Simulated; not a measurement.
**MnN+ (doublet): PBE, r2SCAN, PBE0, B3LYP, wB97M-V, B2PLYP, RPA-PBE over vertical gaps between states, def2-TZVPP**

How well do these functionals follow the top wave-function level for MnN+ (doublet) over vertical gaps between states?

Computed with an electronic-structure code, Gaussian basis. Level: def2-TZVPP, all electrons in the functionals, frozen cores in the correlation of double hybrids and RPA.

The runs, in order: PBE, r2SCAN, PBE0, B3LYP, wB97M-V, B2PLYP, RPA-PBE, at charge 1, doublet; charge 1, quartet.

6 further runs of the same task are left out: 4 for a known fault of the program, 2 set aside as unsound or not needed.

## 1. What is computed

The geometry is a PBE0/def2-TZVP stationary point (not a proven minimum).

2 atoms, charge 1, spin multiplicity 2.

Atoms are counted from 1 here; the program's logs count them from 0.

Bond lengths: Mn1–N2 1.464 Å.

No dispersion term is added; wB97M-V holds VV10 nonlocal correlation. B3LYP takes the VWN-RPA correlation.

The geometry shown and the zero of energy belong to the point charge 1, doublet. The yardstick, UCCSD(T), and other wave-function levels (R restricted, U unrestricted, valence and pair active spaces) come from earlier runs.

## 2. PBE, charge 1, doublet

The input, in.yaml:

```yaml
crystal:
  periodic: [false, false, false]
  atoms:
    - {symbol: Mn, position_ang: [0.000000, 0.000000, 0.000000]}
    - {symbol: N, position_ang: [0.000000, 0.000000, 1.464000]}
basis:
  gaussian: {orbitals: def2-TZVPP}
total_charge: 1
magnetization: {spin_polarized: true, initial_magnetization: 1}
hamiltonian: {xc: {name: PBE}}
output: {orbitals: {seedname: orbitals}}
```

Command:

```sh
dft run in.yaml --threads 2 --pin off --events-out ev --progress --plain --max-ram 16896MiB --backend cuda --devices 0, --max-vram 18GiB
```

Standard output:

```text
Functional definition: PBE
  name "PBE"
  cite "Perdew, Burke & Ernzerhof, Phys. Rev. Lett. 77, 3865 (1996) doi:10.1103/PhysRevLett.77.3865"
  parent pbe
  parameter kappa = 0.804
  parameter beta = 0.06672455060314922
  exchange = pbe_x(kappa = kappa, mu = beta*pi^2/3)
  correlation = pbe_c(beta = beta)
612 factors; their error is unknown
mean field evaluation 1: about -32773.3169 eV, gradient 9.6e1 eV
mean field evaluation 2: about -32578.1523 eV, gradient 2.2e2 eV
mean field evaluation 4: about -32631.4937 eV, gradient 2.2e2 eV
mean field evaluation 8: about -32792.4819 eV, gradient 6.0e-2 eV
mean field evaluation 16: about -32792.4927 eV, gradient 7.5e-3 eV
mean field evaluation 32: about -32792.4166 eV, gradient 5.8e0 eV
mean field evaluation 64: about -32792.4819 eV, gradient 4.1e-4 eV
mean field evaluation 96: about -32792.4928 eV, gradient 1.4e-3 eV
mean field evaluation 128: about -32791.3632 eV, gradient 1.8e0 eV
mean field evaluation 160: about -32792.3891 eV, gradient 8.9e-1 eV
mean field -32792.49275969 eV, -1205.1018813686 hartree, gradient 6.8e-6 eV, S^2 0.964353; 14 other end points of the search recorded, 0 dependent functions left out
reference -32792.49279302 eV, -1205.1018825936 hartree; 16, 15 occupied and 79, 80 virtual orbitals, 612 factors
Total energy: -32792.49279302 eV, -1205.1018825936 hartree
```

It took 4 s on 1 × H100 (card shared with other runs) with 2 threads of AMD EPYC 7R13, shared host; peak host memory 0.82 GiB.

From the report: ⟨S²⟩ of the determinant 0.964 (pure doublet: 0.75).

## 3. PBE, charge 1, quartet

in.yaml, as its differences from that of step 2:

```diff
@@ -8,3 +8,3 @@
 total_charge: 1
-magnetization: {spin_polarized: true, initial_magnetization: 1}
+magnetization: {spin_polarized: true, initial_magnetization: 3}
 hamiltonian: {xc: {name: PBE}}
```

Launched as before.

Standard output:

```text
Functional definition: PBE
  name "PBE"
  cite "Perdew, Burke & Ernzerhof, Phys. Rev. Lett. 77, 3865 (1996) doi:10.1103/PhysRevLett.77.3865"
  parent pbe
  parameter kappa = 0.804
  parameter beta = 0.06672455060314922
  exchange = pbe_x(kappa = kappa, mu = beta*pi^2/3)
  correlation = pbe_c(beta = beta)
612 factors; their error is unknown
mean field evaluation 1: about -32777.3310 eV, gradient 7.6e1 eV
mean field evaluation 2: about -32640.3094 eV, gradient 1.9e2 eV
mean field evaluation 4: about -32776.6460 eV, gradient 7.7e1 eV
mean field evaluation 8: about -32791.8689 eV, gradient 7.3e-2 eV
mean field evaluation 16: about -32792.3773 eV, gradient 2.0e-5 eV
mean field evaluation 32: about -32791.8699 eV, gradient 3.1e-3 eV
mean field -32792.37730839 eV, -1205.0976386118 hartree, gradient 8.8e-6 eV, S^2 3.901614; 5 other end points of the search recorded, 0 dependent functions left out
reference -32792.37734821 eV, -1205.0976400751 hartree; 17, 14 occupied and 78, 81 virtual orbitals, 612 factors
Total energy: -32792.37734821 eV, -1205.0976400751 hartree
```

Wall time 14 s (1 × H100 (card shared with other runs) with 2 threads of AMD EPYC 7R13, shared host); peak host memory 0.8 GiB.

From the report: ⟨S²⟩ of the determinant 3.902 (pure quartet: 3.75).

From charge 1, doublet: +115.4 meV.

## 4. r2SCAN, charge 1, doublet

The input, in.yaml:

```yaml
crystal:
  periodic: [false, false, false]
  atoms:
    - {symbol: Mn, position_ang: [0.000000, 0.000000, 0.000000]}
    - {symbol: N, position_ang: [0.000000, 0.000000, 1.464000]}
basis:
  gaussian: {orbitals: def2-TZVPP}
total_charge: 1
magnetization: {spin_polarized: true, initial_magnetization: 1}
hamiltonian: {xc: {name: r2SCAN}}
output: {forces: true}
```

The command is unchanged.

Standard output, shortened:

```text
Functional definition: r2SCAN
  name "r2SCAN"
  cite "Furness, Kaplan, Ning, Perdew & Sun, J. Phys. Chem. Lett. 11, 8208 (2020) doi:10.1021/acs.jpclett.0c02405"
  cite "Furness, Kaplan, Ning, Perdew & Sun, J. Phys. Chem. Lett. 11, 9248 (2020) doi:10.1021/acs.jpclett.0c03077"
  parent r2scan
[...]
612 factors; their error is unknown
[...]
mean field -32798.42918055 eV, -1205.3200408114 hartree, gradient 1.6e-5 eV, S^2 1.132425; 10 other end points of the search recorded, 0 dependent functions left out
[...]
reference -32798.42919203 eV, -1205.3200412333 hartree; 16, 15 occupied and 79, 80 virtual orbitals, 612 factors
Total energy: -32798.42919203 eV, -1205.3200412333 hartree
Atom 0 at     0.000000     0.000000     0.000000 Å, force    -0.000000    -0.000000    -0.488359 eV/Å
Atom 1 at     0.000000     0.000000     1.464000 Å, force    -0.000000    -0.000000     0.488359 eV/Å
Dipole moment:    -0.000000    -0.000000    -0.743693 e Å
```

Run time: 6.5 s. Hardware: 1 × H100 (card shared with other runs) with 2 threads of AMD EPYC 7R13, shared host; peak host memory 0.83 GiB.

From the report: ⟨S²⟩ of the determinant 1.132 (pure doublet: 0.75).

## 5. r2SCAN, charge 1, quartet

in.yaml, as its differences from that of step 4:

```diff
@@ -8,4 +8,3 @@
 total_charge: 1
-magnetization: {spin_polarized: true, initial_magnetization: 1}
+magnetization: {spin_polarized: true, initial_magnetization: 3}
 hamiltonian: {xc: {name: r2SCAN}}
-output: {forces: true}
```

The command is unchanged.

Standard output, shortened:

```text
Functional definition: r2SCAN
  name "r2SCAN"
  cite "Furness, Kaplan, Ning, Perdew & Sun, J. Phys. Chem. Lett. 11, 8208 (2020) doi:10.1021/acs.jpclett.0c02405"
  cite "Furness, Kaplan, Ning, Perdew & Sun, J. Phys. Chem. Lett. 11, 9248 (2020) doi:10.1021/acs.jpclett.0c03077"
  parent r2scan
[...]
612 factors; their error is unknown
[...]
mean field -32798.56841552 eV, -1205.3251576024 hartree, gradient 1.5e-5 eV, S^2 4.156802; 5 other end points of the search recorded, 0 dependent functions left out
reference -32798.56842777 eV, -1205.3251580525 hartree; 17, 14 occupied and 78, 81 virtual orbitals, 612 factors
Total energy: -32798.56842777 eV, -1205.3251580525 hartree
```

Run time: 16 s. Hardware: 1 × H100 (card shared with other runs) with 2 threads of AMD EPYC 7R13, shared host; peak host memory 0.83 GiB.

From the report: ⟨S²⟩ of the determinant 4.157 (pure quartet: 3.75).

From charge 1, doublet: -139.2 meV.

## 6. PBE0, charge 1, doublet

in.yaml, as its differences from that of step 5:

```diff
@@ -8,3 +8,4 @@
 total_charge: 1
-magnetization: {spin_polarized: true, initial_magnetization: 3}
-hamiltonian: {xc: {name: r2SCAN}}
+magnetization: {spin_polarized: true, initial_magnetization: 1}
+hamiltonian: {xc: {name: PBE0}}
+output: {forces: true, orbitals: {seedname: orbitals}}
```

The command is unchanged.

Standard output, shortened:

```text
Functional definition: PBE0
  name "PBE0"
  cite "Adamo & Barone, J. Chem. Phys. 110, 6158 (1999) doi:10.1063/1.478522"
  cite "Perdew, Burke & Ernzerhof, Phys. Rev. Lett. 77, 3865 (1996) doi:10.1103/PhysRevLett.77.3865"
  parent pbe
[...]
667 factors; their error is unknown
[...]
mean field -32791.57631797 eV, -1205.0682027567 hartree, gradient 4.1e-7 eV, S^2 1.047490; 2 other end points of the search recorded, 0 dependent functions left out
[...]
reference -32791.57634149 eV, -1205.0682036211 hartree; 16, 15 occupied and 79, 80 virtual orbitals, 667 factors
Total energy: -32791.57634149 eV, -1205.0682036211 hartree
Atom 0 at     0.000000     0.000000     0.000000 Å, force    -0.000000     0.000000     0.072836 eV/Å
Atom 1 at     0.000000     0.000000     1.464000 Å, force     0.000000    -0.000000    -0.072836 eV/Å
Dipole moment:    -0.000000    -0.000000    -0.765625 e Å
```

Wall time 2.7 s (1 × H100 (card shared with other runs) with 2 threads of AMD EPYC 7R13, shared host); peak host memory 0.82 GiB.

From the report: ⟨S²⟩ of the determinant 1.047 (pure doublet: 0.75).

## 7. PBE0, charge 1, quartet

in.yaml, as its differences from that of step 6:

```diff
@@ -8,4 +8,4 @@
 total_charge: 1
-magnetization: {spin_polarized: true, initial_magnetization: 1}
+magnetization: {spin_polarized: true, initial_magnetization: 3}
 hamiltonian: {xc: {name: PBE0}}
-output: {forces: true, orbitals: {seedname: orbitals}}
+output: {orbitals: {seedname: orbitals}}
```

Launched as before.

Standard output, shortened:

```text
Functional definition: PBE0
  name "PBE0"
  cite "Adamo & Barone, J. Chem. Phys. 110, 6158 (1999) doi:10.1063/1.478522"
  cite "Perdew, Burke & Ernzerhof, Phys. Rev. Lett. 77, 3865 (1996) doi:10.1103/PhysRevLett.77.3865"
  parent pbe
[...]
667 factors; their error is unknown
[...]
mean field -32791.78795493 eV, -1205.0759802714 hartree, gradient 1.1e-5 eV, S^2 4.326646; 7 other end points of the search recorded, 0 dependent functions left out
reference -32791.78798390 eV, -1205.0759813360 hartree; 17, 14 occupied and 78, 81 virtual orbitals, 667 factors
Total energy: -32791.78798390 eV, -1205.0759813360 hartree
```

Wall time 22 s (1 × H100 (card shared with other runs) with 2 threads of AMD EPYC 7R13, shared host); peak host memory 0.82 GiB.

From the report: ⟨S²⟩ of the determinant 4.327 (pure quartet: 3.75). The determinant is far from a pure spin state, so its energy mixes those of several spin states (harmless only where they are near-degenerate, as at dissociation).

From charge 1, doublet: -211.6 meV.

The fields below are evaluated on a grid from the run's orbitals.

Frontier orbitals at PBE0/def2-TZVPP (alpha spin), with the share of their density that lies nearest to each atom:

```
orbital  energy (eV)            lies on
   HOMO       -13.34  Mn1 64 %; N2 36 %
   LUMO       -10.25  N2 59 %; Mn1 41 %
```

ELF in a plane through or near 2 of the atoms.

Ten even steps from ' ' (0.00) to '@' (0.95):
```
                                                        
                                                        
                  ......                                
              ................                          
              ........................                  
                  ........::::------------::            
                  ........::==************++::..        
                ..--++++--::++##%%%%%%@@%%##++--..      
              ::==######**--++##++**%%@@@@@@##++..      
              --**##--::**==**++--::##@@@@@@##**::      
              --**##==--##==**==**--##@@@@@@##**::      
              ::==######**--++##==++%%@@@@@@##++..      
                ..--++++--::++####%%%%%%%%##++--..      
                  ..::....::==************++::..        
                  ........::::------------::            
              ........................                  
                ..............                          
                  ......                                
                                                        
                                                        
```
The map spans 6.7 Å across and 5.2 Å up, centred on the molecule. Atoms in the plane (x, y in Å): Mn1 (-0.7, 0.0), N2 (0.7, 0.0).

log10 of the density (e/Å³) in the same plane.

Ten even steps from '0' (-4.0) to '9' (2.0):
```
0000000111111111000000000000
0000011122222221111100000000
0000112223333322222111000000
0001222333333333333222110000
0011223334444444333332211000
0112233444554444444433221000
0112334455555555555544322100
0122334556776666666554332110
1122344668888777777665432110
1122345678998777887665432210
1122345678998777987665433210
1122344668888777777665432110
0122334566776666666554332110
0112334455665555555544322100
0112233444555444444433221000
0011223334444444333332211000
0001222333333333333222110000
0000112223333322222111000000
0000011122222221111100000000
0000000111111111000000000000
```
The map spans 6.7 Å across and 5.2 Å up, centred on the molecule. Atoms in the plane (x, y in Å): Mn1 (-0.7, 0.0), N2 (0.7, 0.0).

On the surface of density 0.002 e/bohr³ the electrostatic potential runs from 4.18 V near N2 to 10.89 V near Mn1.

The spin density lies nearest to Mn1 80 %; N2 20 % (beta excess).

## 8. B3LYP, charge 1, doublet

The input, in.yaml:

```yaml
crystal:
  periodic: [false, false, false]
  atoms:
    - {symbol: Mn, position_ang: [0.000000, 0.000000, 0.000000]}
    - {symbol: N, position_ang: [0.000000, 0.000000, 1.464000]}
basis:
  gaussian: {orbitals: def2-TZVPP}
total_charge: 1
magnetization: {spin_polarized: true, initial_magnetization: 1}
hamiltonian: {xc: {name: B3LYP}}
```

The command is unchanged.

Standard output, shortened:

```text
Functional definition: B3LYP
  name "B3LYP"
  cite "Stephens, Devlin, Chabalowski & Frisch, J. Phys. Chem. 98, 11623 (1994) doi:10.1021/j100096a001"
  cite "Becke, Phys. Rev. A 38, 3098 (1988) doi:10.1103/PhysRevA.38.3098"
  cite "Lee, Yang & Parr, Phys. Rev. B 37, 785 (1988) doi:10.1103/PhysRevB.37.785"
  cite "Vosko, Wilk & Nusair, Can. J. Phys. 58, 1200 (1980) doi:10.1139/p80-159"
[...]
664 factors; their error is unknown
[...]
mean field -32800.18008256 eV, -1205.3843852736 hartree, gradient 1.0e-5 eV, S^2 0.923327; 2 other end points of the search recorded, 0 dependent functions left out
reference -32800.18025931 eV, -1205.3843917689 hartree; 16, 15 occupied and 79, 80 virtual orbitals, 664 factors
Total energy: -32800.18025931 eV, -1205.3843917689 hartree
```

Run time: 2.4 s. Hardware: 1 × H100 (card shared with other runs) with 2 threads of AMD EPYC 7R13, shared host; peak host memory 0.82 GiB.

From the report: ⟨S²⟩ of the determinant 0.923 (pure doublet: 0.75).

## 9. B3LYP, charge 1, quartet

in.yaml, as its differences from that of step 8:

```diff
@@ -8,3 +8,3 @@
 total_charge: 1
-magnetization: {spin_polarized: true, initial_magnetization: 1}
+magnetization: {spin_polarized: true, initial_magnetization: 3}
 hamiltonian: {xc: {name: B3LYP}}
```

The command is unchanged.

Standard output, shortened:

```text
Functional definition: B3LYP
  name "B3LYP"
  cite "Stephens, Devlin, Chabalowski & Frisch, J. Phys. Chem. 98, 11623 (1994) doi:10.1021/j100096a001"
  cite "Becke, Phys. Rev. A 38, 3098 (1988) doi:10.1103/PhysRevA.38.3098"
  cite "Lee, Yang & Parr, Phys. Rev. B 37, 785 (1988) doi:10.1103/PhysRevB.37.785"
  cite "Vosko, Wilk & Nusair, Can. J. Phys. 58, 1200 (1980) doi:10.1139/p80-159"
[...]
664 factors; their error is unknown
[...]
mean field -32800.17371129 eV, -1205.3841511338 hartree, gradient 9.1e-6 eV, S^2 4.163333; 2 other end points of the search recorded, 0 dependent functions left out
reference -32800.17390151 eV, -1205.3841581240 hartree; 17, 14 occupied and 78, 81 virtual orbitals, 664 factors
Total energy: -32800.17390151 eV, -1205.3841581240 hartree
```

Run time: 12 s. Hardware: 1 × H100 (card shared with other runs) with 2 threads of AMD EPYC 7R13, shared host; peak host memory 0.82 GiB.

From the report: ⟨S²⟩ of the determinant 4.163 (pure quartet: 3.75).

From charge 1, doublet: +6.4 meV.

## 10. wB97M-V, charge 1, doublet

in.yaml, as its differences from that of step 9:

```diff
@@ -8,3 +8,4 @@
 total_charge: 1
-magnetization: {spin_polarized: true, initial_magnetization: 3}
-hamiltonian: {xc: {name: B3LYP}}
+magnetization: {spin_polarized: true, initial_magnetization: 1}
+hamiltonian: {xc: {name: wB97M-V}}
+output: {forces: true, orbitals: {seedname: orbitals}}
```

Same command.

Standard output, shortened:

```text
Functional definition: wB97M-V
  name "wB97M-V"
  cite "Mardirossian & Head-Gordon, J. Chem. Phys. 144, 214110 (2016) doi:10.1063/1.4952647"
  cite "Becke, J. Chem. Phys. 107, 8554 (1997) doi:10.1063/1.475007"
  cite "Vydrov & Van Voorhis, J. Chem. Phys. 133, 244103 (2010) doi:10.1063/1.3521275"
  # Of w^i u^j: cxij and so on, Table III.
[...]
  gx(w, u) = 1 - cx + cx01*u + cx10*w
  gss(w, u) = css00 + css04*u^4 + css10*w + css20*w^2 + css43*w^4*u^3
  gos(w, u) = cos00 + cos10*w + (cos20 + cos21*u)*w^2 + (cos60 + cos61*u)*w^6
[...]
      + integral(e_c_pw_mod_opposite_spin*gos(b97_w_opposite, b97_u_opposite)) + vv10(b, c)
655 factors; their error is unknown
94 factors; integrals over basis functions are off by at most 8.5e-5 eV
[...]
mean field -32796.98134903 eV, -1205.2668339844 hartree, gradient 1.5e-6 eV, S^2 1.002501; 2 other end points of the search recorded, 0 dependent functions left out
[...]
reference -32796.98138496 eV, -1205.2668353049 hartree; 16, 15 occupied and 79, 80 virtual orbitals, 655 factors
Total energy: -32796.98138496 eV, -1205.2668353049 hartree
Atom 0 at     0.000000     0.000000     0.000000 Å, force    -0.000000    -0.000000     0.726259 eV/Å
Atom 1 at     0.000000     0.000000     1.464000 Å, force     0.000000     0.000000    -0.726259 eV/Å
Dipole moment:    -0.000000    -0.000000    -0.774608 e Å
```

It took 3.7 s on 1 × H100 (card shared with other runs) with 2 threads of AMD EPYC 7R13, shared host; peak host memory 0.89 GiB.

From the report: ⟨S²⟩ of the determinant 1.003 (pure doublet: 0.75).

## 11. wB97M-V, charge 1, quartet

in.yaml, as its differences from that of step 10:

```diff
@@ -8,4 +8,4 @@
 total_charge: 1
-magnetization: {spin_polarized: true, initial_magnetization: 1}
+magnetization: {spin_polarized: true, initial_magnetization: 3}
 hamiltonian: {xc: {name: wB97M-V}}
-output: {forces: true, orbitals: {seedname: orbitals}}
+output: {orbitals: {seedname: orbitals}}
```

The command is unchanged.

Standard output, shortened:

```text
Functional definition: wB97M-V
  name "wB97M-V"
  cite "Mardirossian & Head-Gordon, J. Chem. Phys. 144, 214110 (2016) doi:10.1063/1.4952647"
  cite "Becke, J. Chem. Phys. 107, 8554 (1997) doi:10.1063/1.475007"
  cite "Vydrov & Van Voorhis, J. Chem. Phys. 133, 244103 (2010) doi:10.1063/1.3521275"
  # Of w^i u^j: cxij and so on, Table III.
[...]
  gx(w, u) = 1 - cx + cx01*u + cx10*w
  gss(w, u) = css00 + css04*u^4 + css10*w + css20*w^2 + css43*w^4*u^3
  gos(w, u) = cos00 + cos10*w + (cos20 + cos21*u)*w^2 + (cos60 + cos61*u)*w^6
[...]
      + integral(e_c_pw_mod_opposite_spin*gos(b97_w_opposite, b97_u_opposite)) + vv10(b, c)
655 factors; their error is unknown
94 factors; integrals over basis functions are off by at most 8.5e-5 eV
[...]
mean field -32796.81218326 eV, -1205.2606172570 hartree, gradient 8.1e-6 eV, S^2 4.251767; 7 other end points of the search recorded, 0 dependent functions left out
reference -32796.81222220 eV, -1205.2606186882 hartree; 17, 14 occupied and 78, 81 virtual orbitals, 655 factors
Total energy: -32796.81222220 eV, -1205.2606186882 hartree
```

Wall time 29 s (1 × H100 (card shared with other runs) with 2 threads of AMD EPYC 7R13, shared host); peak host memory 0.9 GiB.

From the report: ⟨S²⟩ of the determinant 4.252 (pure quartet: 3.75). The determinant is far from a pure spin state, so its energy mixes those of several spin states (harmless only where they are near-degenerate, as at dissociation).

From charge 1, doublet: +169.2 meV.

## 12. B2PLYP, charge 1, doublet

The input, in.yaml:

```yaml
crystal:
  periodic: [false, false, false]
  atoms:
    - {symbol: Mn, position_ang: [0.000000, 0.000000, 0.000000]}
    - {symbol: N, position_ang: [0.000000, 0.000000, 1.464000]}
basis:
  gaussian: {orbitals: def2-TZVPP}
total_charge: 1
magnetization: {spin_polarized: true, initial_magnetization: 1}
hamiltonian: {xc: {name: B2PLYP}}
correlation: {electrons: outside_noble_gas}
```

The command is unchanged.

Standard output, shortened:

```text
Functional definition: B2PLYP
  name "B2PLYP"
  cite "Grimme, J. Chem. Phys. 124, 034108 (2006) doi:10.1063/1.2148954"
  cite "Becke, Phys. Rev. A 38, 3098 (1988) doi:10.1103/PhysRevA.38.3098"
  cite "Lee, Yang & Parr, Phys. Rev. B 37, 785 (1988) doi:10.1103/PhysRevB.37.785"
[...]
659 factors; integrals over basis functions are off by at most 1.4e-3 eV
[...]
mean field -32786.48610852 eV, -1204.8811410097 hartree, gradient 1.8e-6 eV, S^2 1.825953; 21 other end points of the search recorded, 0 dependent functions left out
10 core orbitals not correlated: weight in the atoms' cores, before any rotation towards them, 0.992 or more for the frozen orbitals, at most 0.005 for the correlated occupied ones
reference -32786.48622031 eV, -1204.8811451179 hartree; 6, 5 occupied and 79, 80 virtual orbitals, 659 factors
second order -16.36828532 eV of doubles, -0.00000000 eV of singles
Total energy: -32790.90565735 eV, -1205.0435564334 hartree
```

It took 8.5 s on 1 × H100 (card shared with other runs) with 2 threads of AMD EPYC 7R13, shared host; peak host memory 0.81 GiB.

From the report: ⟨S²⟩ of the determinant 1.826 (pure doublet: 0.75). The determinant is far from a pure spin state, so its energy mixes those of several spin states (harmless only where they are near-degenerate, as at dissociation).

(Continued in part 2 of 2.)
